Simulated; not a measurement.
Molecular dynamics of Li$_{3}$Ga$_{4}$H$_{16}$

Input:

```yaml
accuracy: low
crystal:
  lattice:
    - [-6.424704, 0.0, 0.0]
    - [0.0, -6.928867, 0.0]
    - [0.0, 0.0, 6.08969]
  atoms:
    - { symbol: Li, position: [0.0, 0.5736708, 0.75] }
    - { symbol: Ga, position: [0.0, 0.177726, 0.75] }
    - { symbol: Ga, position: [0.0, 0.822274, 0.25] }
    - { symbol: H, position: [0.0, 0.3241645, 0.5472281] }
    - { symbol: H, position: [0.0, 0.6758355, 0.4527719] }
    - { symbol: H, position: [0.0, 0.3241645, 0.9527719] }
    - { symbol: H, position: [0.0, 0.6758355, 0.0472281] }
    - { symbol: H, position: [0.700572, 0.5489356, 0.75] }
    - { symbol: H, position: [0.700572, 0.4510644, 0.25] }
    - { symbol: H, position: [0.299428, 0.4510644, 0.25] }
    - { symbol: H, position: [0.299428, 0.5489356, 0.75] }
    - { symbol: Li, position: [0.5, 0.0736708, 0.75] }
    - { symbol: Li, position: [0.5, 0.9263291, 0.25] }
    - { symbol: Ga, position: [0.5, 0.677726, 0.75] }
    - { symbol: Ga, position: [0.5, 0.322274, 0.25] }
    - { symbol: H, position: [0.5, 0.8241645, 0.5472281] }
    - { symbol: H, position: [0.5, 0.1758355, 0.4527719] }
    - { symbol: H, position: [0.5, 0.8241645, 0.9527719] }
    - { symbol: H, position: [0.5, 0.1758355, 0.0472281] }
    - { symbol: H, position: [0.200572, 0.0489356, 0.75] }
    - { symbol: H, position: [0.200572, 0.9510644, 0.25] }
    - { symbol: H, position: [0.799428, 0.9510644, 0.25] }
    - { symbol: H, position: [0.799428, 0.0489356, 0.75] }
basis:
  ecutwfc: 420.0
kpoints:
  mp_grid: { grid: [2, 2, 2] }
hamiltonian:
  xc: pbe
scf:
  occupations: { method: fermi_dirac, width: 0.05 }
  lower_state_search: "off"
md:
  timestep: 0.5
  n_steps: 80
  ensemble: nve
  temperature: 1800.0
  initial_velocities: maxwell_boltzmann
  seed: 34850
```

Command:

```bash
$ dft run input.yaml --threads 1 --pin off --max-ram 3072MiB --backend cpu --events-out ev --progress --plain --runs-dir out
```

It starts from an unrelaxed structure (largest force component 0.35 eV/Å).

Output, in part (one step line in 2):

```
md step     0: t =     0.00 fs  T =  1800.0 K  F+E_penalty+E_count = -15998.34106337 eV  E_kin = 5.118696 eV  conserved = -15993.22236741 eV  (13 SCF iters)
md step     2: t =     1.00 fs  T =  1719.6 K  F+E_penalty+E_count = -15998.11330925 eV  E_kin = 4.890198 eV  conserved = -15993.22311086 eV  (11 SCF iters)
md step     4: t =     2.00 fs  T =  1495.7 K  F+E_penalty+E_count = -15997.47112714 eV  E_kin = 4.253422 eV  conserved = -15993.21770488 eV  (11 SCF iters)
md step     6: t =     3.00 fs  T =  1254.7 K  F+E_penalty+E_count = -15996.77747917 eV  E_kin = 3.567910 eV  conserved = -15993.20956881 eV  (4 SCF iters)
md step     8: t =     4.00 fs  T =  1152.1 K  F+E_penalty+E_count = -15996.48699026 eV  E_kin = 3.276261 eV  conserved = -15993.21072905 eV  (6 SCF iters)
md step    10: t =     5.00 fs  T =  1171.6 K  F+E_penalty+E_count = -15996.54884435 eV  E_kin = 3.331779 eV  conserved = -15993.21706509 eV  (10 SCF iters)
md step    12: t =     6.00 fs  T =  1186.8 K  F+E_penalty+E_count = -15996.59380760 eV  E_kin = 3.374929 eV  conserved = -15993.21887816 eV  (5 SCF iters)
md step    14: t =     7.00 fs  T =  1139.5 K  F+E_penalty+E_count = -15996.45808878 eV  E_kin = 3.240495 eV  conserved = -15993.21759410 eV  (5 SCF iters)
md step    16: t =     8.00 fs  T =  1042.3 K  F+E_penalty+E_count = -15996.17992350 eV  E_kin = 2.963894 eV  conserved = -15993.21602902 eV  (5 SCF iters)
md step    18: t =     9.00 fs  T =   925.3 K  F+E_penalty+E_count = -15995.84600630 eV  E_kin = 2.631281 eV  conserved = -15993.21472542 eV  (4 SCF iters)
md step    20: t =    10.00 fs  T =   818.1 K  F+E_penalty+E_count = -15995.54018857 eV  E_kin = 2.326522 eV  conserved = -15993.21366620 eV  (10 SCF iters)
md step    22: t =    11.00 fs  T =   745.7 K  F+E_penalty+E_count = -15995.33363703 eV  E_kin = 2.120530 eV  conserved = -15993.21310698 eV  (4 SCF iters)
md step    24: t =    12.00 fs  T =   722.7 K  F+E_penalty+E_count = -15995.26844063 eV  E_kin = 2.055251 eV  conserved = -15993.21318922 eV  (4 SCF iters)
md step    26: t =    13.00 fs  T =   750.4 K  F+E_penalty+E_count = -15995.34769419 eV  E_kin = 2.133857 eV  conserved = -15993.21383762 eV  (4 SCF iters)
md step    28: t =    14.00 fs  T =   815.7 K  F+E_penalty+E_count = -15995.53495709 eV  E_kin = 2.319701 eV  conserved = -15993.21525653 eV  (5 SCF iters)
md step    30: t =    15.00 fs  T =   888.6 K  F+E_penalty+E_count = -15995.74462788 eV  E_kin = 2.526999 eV  conserved = -15993.21762883 eV  (11 SCF iters)
md step    32: t =    16.00 fs  T =   922.6 K  F+E_penalty+E_count = -15995.84347190 eV  E_kin = 2.623573 eV  conserved = -15993.21989920 eV  (5 SCF iters)
md step    34: t =    17.00 fs  T =   883.3 K  F+E_penalty+E_count = -15995.73063908 eV  E_kin = 2.511965 eV  conserved = -15993.21867392 eV  (5 SCF iters)
md step    36: t =    18.00 fs  T =   811.4 K  F+E_penalty+E_count = -15995.52046998 eV  E_kin = 2.307508 eV  conserved = -15993.21296158 eV  (5 SCF iters)
md step    38: t =    19.00 fs  T =   816.9 K  F+E_penalty+E_count = -15995.53488649 eV  E_kin = 2.323090 eV  conserved = -15993.21179669 eV  (6 SCF iters)
md step    40: t =    20.00 fs  T =   918.6 K  F+E_penalty+E_count = -15995.82970850 eV  E_kin = 2.612207 eV  conserved = -15993.21750132 eV  (12 SCF iters)
md step    42: t =    21.00 fs  T =  1008.6 K  F+E_penalty+E_count = -15996.08806397 eV  E_kin = 2.868126 eV  conserved = -15993.21993800 eV  (4 SCF iters)
md step    44: t =    22.00 fs  T =  1021.1 K  F+E_penalty+E_count = -15996.12158458 eV  E_kin = 2.903591 eV  conserved = -15993.21799386 eV  (5 SCF iters)
md step    46: t =    23.00 fs  T =   976.3 K  F+E_penalty+E_count = -15995.99194115 eV  E_kin = 2.776308 eV  conserved = -15993.21563268 eV  (5 SCF iters)
md step    48: t =    24.00 fs  T =   914.6 K  F+E_penalty+E_count = -15995.81525606 eV  E_kin = 2.600836 eV  conserved = -15993.21441973 eV  (6 SCF iters)
md step    50: t =    25.00 fs  T =   859.1 K  F+E_penalty+E_count = -15995.65719378 eV  E_kin = 2.443101 eV  conserved = -15993.21409255 eV  (11 SCF iters)
md step    52: t =    26.00 fs  T =   816.5 K  F+E_penalty+E_count = -15995.53608051 eV  E_kin = 2.321998 eV  conserved = -15993.21408276 eV  (4 SCF iters)
md step    54: t =    27.00 fs  T =   787.4 K  F+E_penalty+E_count = -15995.45323817 eV  E_kin = 2.239237 eV  conserved = -15993.21400110 eV  (4 SCF iters)
md step    56: t =    28.00 fs  T =   774.3 K  F+E_penalty+E_count = -15995.41550350 eV  E_kin = 2.201758 eV  conserved = -15993.21374512 eV  (4 SCF iters)
md step    58: t =    29.00 fs  T =   783.1 K  F+E_penalty+E_count = -15995.44044574 eV  E_kin = 2.226925 eV  conserved = -15993.21352074 eV  (4 SCF iters)
md step    60: t =    30.00 fs  T =   819.6 K  F+E_penalty+E_count = -15995.54432748 eV  E_kin = 2.330749 eV  conserved = -15993.21357837 eV  (12 SCF iters)
md step    62: t =    31.00 fs  T =   883.4 K  F+E_penalty+E_count = -15995.72633697 eV  E_kin = 2.512252 eV  conserved = -15993.21408508 eV  (4 SCF iters)
md step    64: t =    32.00 fs  T =   964.2 K  F+E_penalty+E_count = -15995.95715471 eV  E_kin = 2.741920 eV  conserved = -15993.21523443 eV  (5 SCF iters)
md step    66: t =    33.00 fs  T =  1038.4 K  F+E_penalty+E_count = -15996.16996123 eV  E_kin = 2.953051 eV  conserved = -15993.21691043 eV  (4 SCF iters)
md step    68: t =    34.00 fs  T =  1073.3 K  F+E_penalty+E_count = -15996.27077930 eV  E_kin = 3.052298 eV  conserved = -15993.21848170 eV  (5 SCF iters)
md step    70: t =    35.00 fs  T =  1040.7 K  F+E_penalty+E_count = -15996.17855510 eV  E_kin = 2.959481 eV  conserved = -15993.21907394 eV  (12 SCF iters)
md step    72: t =    36.00 fs  T =   937.5 K  F+E_penalty+E_count = -15995.88329124 eV  E_kin = 2.665893 eV  conserved = -15993.21739792 eV  (5 SCF iters)
md step    74: t =    37.00 fs  T =   810.3 K  F+E_penalty+E_count = -15995.51720408 eV  E_kin = 2.304129 eV  conserved = -15993.21307493 eV  (5 SCF iters)
md step    76: t =    38.00 fs  T =   751.4 K  F+E_penalty+E_count = -15995.34701331 eV  E_kin = 2.136890 eV  conserved = -15993.21012366 eV  (6 SCF iters)
md step    78: t =    39.00 fs  T =   817.5 K  F+E_penalty+E_count = -15995.53765001 eV  E_kin = 2.324858 eV  conserved = -15993.21279189 eV  (5 SCF iters)
md step    80: t =    40.00 fs  T =   956.5 K  F+E_penalty+E_count = -15995.93746633 eV  E_kin = 2.720090 eV  conserved = -15993.21737659 eV  (11 SCF iters)
```

All steps were run. The conserved energy stayed within 0.6 meV per atom of its start (net change 0.22 meV per atom), so the integration is sound. A run of 0.04 ps of so small a system gives no equilibrium averages. Limits of this set-up: coarse k mesh, odd electron count without spin, low accuracy level.

Mean squared displacements from the first frame to the last, about the centre of mass: Li 0.24 Å², Ga 0.04 Å², H 0.35 Å².

Last frame:

```xyz
23
Lattice="-6.4247 0.0000 0.0000 0.0000 -6.9289 0.0000 0.0000 0.0000 6.0897" Properties=species:S:1:pos:R:3
Li -0.316 -4.361 4.956
Ga -0.019 -1.270 4.365
Ga -0.132 -5.759 1.659
H 0.686 -2.524 3.572
H 0.308 -5.164 3.040
H -0.623 -1.684 5.849
H 0.009 -4.629 0.353
H -4.367 -3.780 4.662
H -4.498 -2.676 1.529
H -1.918 -2.627 0.398
H -1.808 -3.493 4.794
Li -3.435 -0.163 4.929
Li -3.147 -6.508 1.494
Ga -3.125 -4.590 4.722
Ga -3.125 -2.253 1.381
H -2.862 -5.769 3.589
H -2.619 -1.163 2.424
H -2.803 -5.567 5.908
H -3.675 -1.004 0.332
H -0.907 -0.027 4.098
H -1.158 -6.736 1.103
H -5.200 -6.520 1.383
H -5.442 -0.223 4.280
```

Time of the run: 8.1 min on 1 thread of Arm Neoverse V1, on a shared host, peak memory 0.58 GiB.
